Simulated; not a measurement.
# C₄H₃F₇: single points with varied inputs, part 2 of 2

Gaussian basis; the settings change from run to run. The steps go on from the part before.

### Step 6. r2SCAN50/STO-3G

This run has finite nuclei, the search for lower states set to off.

Input file in.yaml:

```yaml
crystal:
  periodic: [false, false, false]
  atoms:
    - {symbol: F, position_ang: [-1.787347, -0.439485, 1.443068]}
    - {symbol: C, position_ang: [-1.344900, 0.358059, 0.439800]}
    - {symbol: F, position_ang: [-1.637086, 1.622104, 0.770082]}
    - {symbol: C, position_ang: [0.177373, 0.189186, 0.297995]}
    - {symbol: F, position_ang: [0.785339, 0.820682, 1.340397]}
    - {symbol: C, position_ang: [0.677939, 0.771194, -1.035275]}
    - {symbol: F, position_ang: [1.990516, 1.029257, -0.952536]}
    - {symbol: F, position_ang: [0.043116, 1.929803, -1.316974]}
    - {symbol: C, position_ang: [0.527573, -1.299937, 0.395820]}
    - {symbol: F, position_ang: [1.831240, -1.499899, 0.141799]}
    - {symbol: F, position_ang: [-0.187901, -1.969793, -0.543979]}
    - {symbol: H, position_ang: [-1.877644, 0.086273, -0.476148]}
    - {symbol: H, position_ang: [0.499116, 0.071922, -1.859114]}
    - {symbol: H, position_ang: [0.289564, -1.698568, 1.383865]}
basis:
  gaussian: {orbitals: STO-3G, nuclear_model: gaussian}
hamiltonian: {xc: {name: r2SCAN50}}
scf: {lower_state_search: off}
output: {forces: true}
```

The run is started by

```sh
> dft run in.yaml --threads 4 --pin off --events-out ev --progress --plain --max-ram 66560MiB --backend cpu
```

Log, shortened:

```text
Functional definition: r2SCAN50
  name "r2SCAN50"
  cite "Bursch, Neugebauer, Ehlert & Grimme, J. Chem. Phys. 156, 134105 (2022) doi:10.1063/5.0086040"
  cite "Furness, Kaplan, Ning, Perdew & Sun, J. Phys. Chem. Lett. 11, 8208 (2020) doi:10.1021/acs.jpclett.0c02405"
  cite "Furness, Kaplan, Ning, Perdew & Sun, J. Phys. Chem. Lett. 11, 9248 (2020) doi:10.1021/acs.jpclett.0c03077"
  parent r2scan
[...]
868 factors; integrals over basis functions are off by at most 3.4e-5 eV
[...]
mean field -22878.13219616 eV, -840.7558508537 hartree, gradient 3.5e-6 eV, S^2 0.000000; 0 other end points of the search recorded, 0 dependent functions left out
[...]
reference -22878.13219845 eV, -840.7558509382 hartree; 45, 45 occupied and 13, 13 virtual orbitals, 868 factors
Total energy: -22878.13219845 eV, -840.7558509382 hartree
[...]
Atom 6 at     1.990516     1.029257    -0.952536 Å, force     2.478838     0.346254     0.271158 eV/Å
Atom 7 at     0.043116     1.929803    -1.316974 Å, force    -1.098871     1.700421    -0.311450 eV/Å
Atom 8 at     0.527573    -1.299937     0.395820 Å, force    -0.529748    -0.773633    -0.139323 eV/Å
Atom 9 at     1.831240    -1.499899     0.141799 Å, force     2.258699    -0.193187    -0.359136 eV/Å
Atom 10 at    -0.187901    -1.969793    -0.543979 Å, force    -0.982025    -0.958085    -1.156679 eV/Å
Atom 11 at    -1.877644     0.086273    -0.476148 Å, force    -0.173845    -0.323938    -1.102352 eV/Å
Atom 12 at     0.499116     0.071922    -1.859114 Å, force    -0.333576    -0.961419    -0.538383 eV/Å
Atom 13 at     0.289564    -1.698568     1.383865 Å, force    -0.396243    -0.056125     1.121125 eV/Å
Dipole moment:    -0.147433    -0.221381    -0.126654 e Å
Checks for a lower state left out: stability, starts, cluster_reference, orbital_swaps, neighbouring_geometries, increment
```

It took 1.4 s on 4 threads of AMD EPYC 7R13, shared host.

Largest force 2.565 eV/Å, dipole 1.42 D.

### Step 7. revPBE0/def2-mTZVP

Set apart from the defaults: a point charge of 1.00 e beside it.

Changes to in.yaml since step 6:

```diff
@@ -18,5 +18,3 @@
 basis:
-  gaussian: {orbitals: STO-3G, nuclear_model: gaussian}
-hamiltonian: {xc: {name: r2SCAN50}}
-scf: {lower_state_search: off}
-output: {forces: true}
+  gaussian: {orbitals: def2-mTZVP, point_charges: [{charge: 1.00, position_ang: [4.552, -0.411, -0.336]}]}
+hamiltonian: {xc: {name: revPBE0}}
```

Same command.

Log, shortened:

```text
Functional definition: revPBE0
  name "revPBE0"
  cite "Zhang & Yang, Phys. Rev. Lett. 80, 890 (1998) doi:10.1103/PhysRevLett.80.890"
  cite "Adamo & Barone, J. Chem. Phys. 110, 6158 (1999) doi:10.1063/1.478522"
  cite "Perdew, Burke & Ernzerhof, Phys. Rev. Lett. 77, 3865 (1996) doi:10.1103/PhysRevLett.77.3865"
[...]
1869 factors; their error is unknown
[...]
mean field -23212.62324680 eV, -853.0481702388 hartree, gradient 4.6e-5 eV, S^2 0.000000; 0 other end points of the search recorded, 0 dependent functions left out
reference -23212.62327436 eV, -853.0481712514 hartree; 45, 45 occupied and 173, 173 virtual orbitals, 1869 factors
Total energy: -23212.62327436 eV, -853.0481712514 hartree
```

It took 3.1 s on 4 threads of AMD EPYC 7R13, shared host.

### Step 8. rPW86-PBE/def2-SVP

Set apart from the defaults: a grid of angular degree 47, D3(BJ) dispersion, high accuracy.

Changes to in.yaml since step 7:

```diff
@@ -18,3 +18,4 @@
 basis:
-  gaussian: {orbitals: def2-mTZVP, point_charges: [{charge: 1.00, position_ang: [4.552, -0.411, -0.336]}]}
-hamiltonian: {xc: {name: revPBE0}}
+  gaussian: {orbitals: def2-SVP, final_grid: {core_spheres: 20, valence_spheres: 16, degree: 47}}
+hamiltonian: {xc: {name: rPW86-PBE}, dispersion: d3bj}
+accuracy: high
```

The command is unchanged.

Log:

```text
Functional definition: rPW86-PBE
  name "rPW86-PBE"
  cite "Murray, Lee & Langreth, J. Chem. Theory Comput. 5, 2754 (2009) doi:10.1021/ct900365q"
  cite "Perdew, Burke & Ernzerhof, Phys. Rev. Lett. 77, 3865 (1996) doi:10.1103/PhysRevLett.77.3865"
  parent pbe
  exchange = rpw86_x
  correlation = pbe_c
3990 factors; integrals over basis functions are off by at most 5.5e-9 eV
mean field evaluation 1: about -23231.4417 eV, gradient 5.0e1 eV
mean field evaluation 2: about -23230.0364 eV, gradient 6.2e1 eV
mean field evaluation 4: about -23235.3783 eV, gradient 3.1e0 eV
mean field evaluation 8: about -23235.3863 eV, gradient 2.6e-1 eV
mean field evaluation 16: about -23235.3864 eV, gradient 4.7e-5 eV
mean field -23235.38641519 eV, -853.8847012475 hartree, gradient 1.8e-8 eV, S^2 0.000000; 0 other end points of the search recorded, 0 dependent functions left out
reference -23235.38642503 eV, -853.8847016091 hartree; 45, 45 occupied and 124, 124 virtual orbitals, 3990 factors
Total energy: -23235.70064684 eV, -853.8962490477 hartree
```

Wall time 5.5 s (4 threads of AMD EPYC 7R13, shared host); peak memory 0.83 GiB.

### Step 9. wPBEh/6-31++G**

Set apart from the defaults: atoms shaken by 0.03 Å, finite nuclei, high accuracy.

Input file in.yaml:

```yaml
crystal:
  periodic: [false, false, false]
  atoms:
    - {symbol: F, position_ang: [-1.798393, -0.493576, 1.479827]}
    - {symbol: C, position_ang: [-1.316139, 0.333671, 0.425367]}
    - {symbol: F, position_ang: [-1.646912, 1.618536, 0.784668]}
    - {symbol: C, position_ang: [0.180850, 0.178061, 0.308556]}
    - {symbol: F, position_ang: [0.814179, 0.853475, 1.343222]}
    - {symbol: C, position_ang: [0.662462, 0.806479, -1.009441]}
    - {symbol: F, position_ang: [2.022252, 1.053183, -0.966782]}
    - {symbol: F, position_ang: [0.054327, 1.883101, -1.294245]}
    - {symbol: C, position_ang: [0.513312, -1.278874, 0.385523]}
    - {symbol: F, position_ang: [1.849035, -1.519292, 0.117166]}
    - {symbol: F, position_ang: [-0.217842, -2.027013, -0.516975]}
    - {symbol: H, position_ang: [-1.869180, 0.095530, -0.464818]}
    - {symbol: H, position_ang: [0.507171, 0.093125, -1.855164]}
    - {symbol: H, position_ang: [0.292932, -1.748488, 1.471497]}
basis:
  gaussian: {orbitals: "6-31++G**", nuclear_model: gaussian}
hamiltonian: {xc: {name: wPBEh}}
accuracy: high
output: {forces: true}
```

Same command.

Log, shortened:

```text
Functional definition: wPBEh
  name "wPBEh"
  cite "Heyd, Scuseria & Ernzerhof, J. Chem. Phys. 118, 8207 (2003) doi:10.1063/1.1564060"
  cite "Krukau, Vydrov, Izmaylov & Scuseria, J. Chem. Phys. 125, 224106 (2006) doi:10.1063/1.2404663"
  cite "Heyd & Scuseria, J. Chem. Phys. 120, 7274 (2004) doi:10.1063/1.1668634"
  cite "Ernzerhof & Perdew, J. Chem. Phys. 109, 3313 (1998) doi:10.1063/1.476928"
  cite "Perdew, Burke & Ernzerhof, Phys. Rev. Lett. 77, 3865 (1996) doi:10.1103/PhysRevLett.77.3865"
  parent pbe
[...]
4881 factors; integrals over basis functions are off by at most 1.3e-8 eV
161 factors; integrals over basis functions are off by at most 1.4e-9 eV
[...]
mean field -23194.36334800 eV, -852.3771313349 hartree, gradient 5.9e-8 eV, S^2 0.000000; 0 other end points of the search recorded, 0 dependent functions left out
[...]
Atom 4 at     0.814179     0.853475     1.343222 Å, force    -0.459995    -0.634274    -0.242027 eV/Å
Atom 5 at     0.662462     0.806479    -1.009441 Å, force     2.426731    -3.825111    -0.753643 eV/Å
Atom 6 at     2.022252     1.053183    -0.966782 Å, force    -0.813799    -0.100441     0.310627 eV/Å
Atom 7 at     0.054327     1.883101    -1.294245 Å, force    -1.849356     3.640060    -0.546304 eV/Å
Atom 8 at     0.513312    -1.278874     0.385523 Å, force     0.869156    -3.287245     2.621854 eV/Å
Atom 9 at     1.849035    -1.519292     0.117166 Å, force    -1.126982     0.431265     0.058061 eV/Å
Atom 10 at    -0.217842    -2.027013    -0.516975 Å, force     0.310820     0.874189     0.241242 eV/Å
Atom 11 at    -1.869180     0.095530    -0.464818 Å, force    -0.229511    -0.371284    -0.493671 eV/Å
Atom 12 at     0.507171     0.093125    -1.855164 Å, force     0.122787     0.131155     0.522289 eV/Å
Atom 13 at     0.292932    -1.748488     1.471497 Å, force     0.478025     1.328122    -2.453007 eV/Å
Dipole moment:    -0.312639    -0.271210    -0.288412 e Å
```

Wall time 21 s (4 threads of AMD EPYC 7R13, shared host); peak memory 2.1 GiB.

Largest force 4.592 eV/Å, dipole 2.42 D.

### Step 10. BLYP/cc-pVTZ

Options: high accuracy.

Input file in.yaml:

```yaml
crystal:
  periodic: [false, false, false]
  atoms:
    - {symbol: F, position_ang: [-1.787347, -0.439485, 1.443068]}
    - {symbol: C, position_ang: [-1.344900, 0.358059, 0.439800]}
    - {symbol: F, position_ang: [-1.637086, 1.622104, 0.770082]}
    - {symbol: C, position_ang: [0.177373, 0.189186, 0.297995]}
    - {symbol: F, position_ang: [0.785339, 0.820682, 1.340397]}
    - {symbol: C, position_ang: [0.677939, 0.771194, -1.035275]}
    - {symbol: F, position_ang: [1.990516, 1.029257, -0.952536]}
    - {symbol: F, position_ang: [0.043116, 1.929803, -1.316974]}
    - {symbol: C, position_ang: [0.527573, -1.299937, 0.395820]}
    - {symbol: F, position_ang: [1.831240, -1.499899, 0.141799]}
    - {symbol: F, position_ang: [-0.187901, -1.969793, -0.543979]}
    - {symbol: H, position_ang: [-1.877644, 0.086273, -0.476148]}
    - {symbol: H, position_ang: [0.499116, 0.071922, -1.859114]}
    - {symbol: H, position_ang: [0.289564, -1.698568, 1.383865]}
basis:
  gaussian: {orbitals: cc-pVTZ}
hamiltonian: {xc: {name: BLYP}}
accuracy: high
```

The run is started by

```sh
> dft run in.yaml --threads 4 --pin off --events-out ev --progress --plain --max-ram 66560MiB --backend cuda --devices 0, --max-vram 37GiB
```

Log:

```text
Functional definition: BLYP
  name "BLYP"
  cite "Becke, Phys. Rev. A 38, 3098 (1988) doi:10.1103/PhysRevA.38.3098"
  cite "Lee, Yang & Parr, Phys. Rev. B 37, 785 (1988) doi:10.1103/PhysRevB.37.785"
  parameter beta = 0.0042
  parameter a = 0.04918
  parameter b = 0.132
  parameter c = 0.2533
  parameter d = 0.349
  exchange = b88_x(beta = beta)
  correlation = lyp_c(a = a, b = b, c = c, d = d)
6806 factors; integrals over basis functions are off by at most 1.9e-8 eV
mean field evaluation 1: about -23214.9130 eV, gradient 6.0e1 eV
mean field evaluation 2: about -23212.7697 eV, gradient 7.5e1 eV
mean field evaluation 4: about -23219.9643 eV, gradient 4.6e0 eV
mean field evaluation 8: about -23219.9917 eV, gradient 8.3e-2 eV
mean field evaluation 16: about -23219.9917 eV, gradient 6.6e-5 eV
mean field -23219.99167278 eV, -853.3189548990 hartree, gradient 7.3e-8 eV, S^2 0.000000; 0 other end points of the search recorded, 0 dependent functions left out
reference -23219.99172542 eV, -853.3189568335 hartree; 45, 45 occupied and 327, 327 virtual orbitals, 6806 factors
Total energy: -23219.99172542 eV, -853.3189568335 hartree
```

Run time: 13 s. Hardware: 1 × H100 (card shared with other runs) with 4 threads of AMD EPYC 7R13, shared host; peak host memory 1.6 GiB.

### Step 11. The runs in one table

```csv
level,charge,multiplicity,geometry,functions,energy (eV),time
r2SCANh/def2-TZVPP,0,3,shaken,383,-23196.492,32 s
wB97X-V/aug-cc-pVDZ,0,1,shaken,280,-23189.961,15 s
PBE0/ANO-RCC-VTZP,0,1,"shaken, point charge",372,-23200.589,12 s
LC-wPBE/def2-TZVP,0,1,scaled,359,-23210.804,7.5 s
r2SCAN50/STO-3G,0,1,relaxed,58,-22878.132,1.4 s
revPBE0/def2-mTZVP,0,1,"relaxed, point charge",218,-23212.623,3.1 s
rPW86-PBE/def2-SVP,0,1,relaxed,169,-23235.701,5.5 s
wPBEh/6-31++G**,0,1,shaken,227,-23194.363,21 s
BLYP/cc-pVTZ,0,1,relaxed,372,-23219.992,13 s
```

### Step 12. Results

This closing draws on all 2 parts.

| quantity | value |
| --- | --- |
| runs | 9 |
| quickest | r2SCAN50/STO-3G, 1.4 s |
| slowest | r2SCANh/def2-TZVPP, 32 s |
| spread of total energies, same state and geometry | 357.6 eV |

Run time spans a factor of 22, from r2SCAN50/STO-3G to r2SCANh/def2-TZVPP. The jobs differ in tasks and options as well as level. The totals spread over 358 eV; they can't be compared across methods or bases. At the PBE0-D4/def2-TZVP geometry and in the same state, runs without warnings or point charges leave forces up to 2.56 eV/Å (r2SCAN50/STO-3G), against 4.6 eV/Å where the atoms were moved.
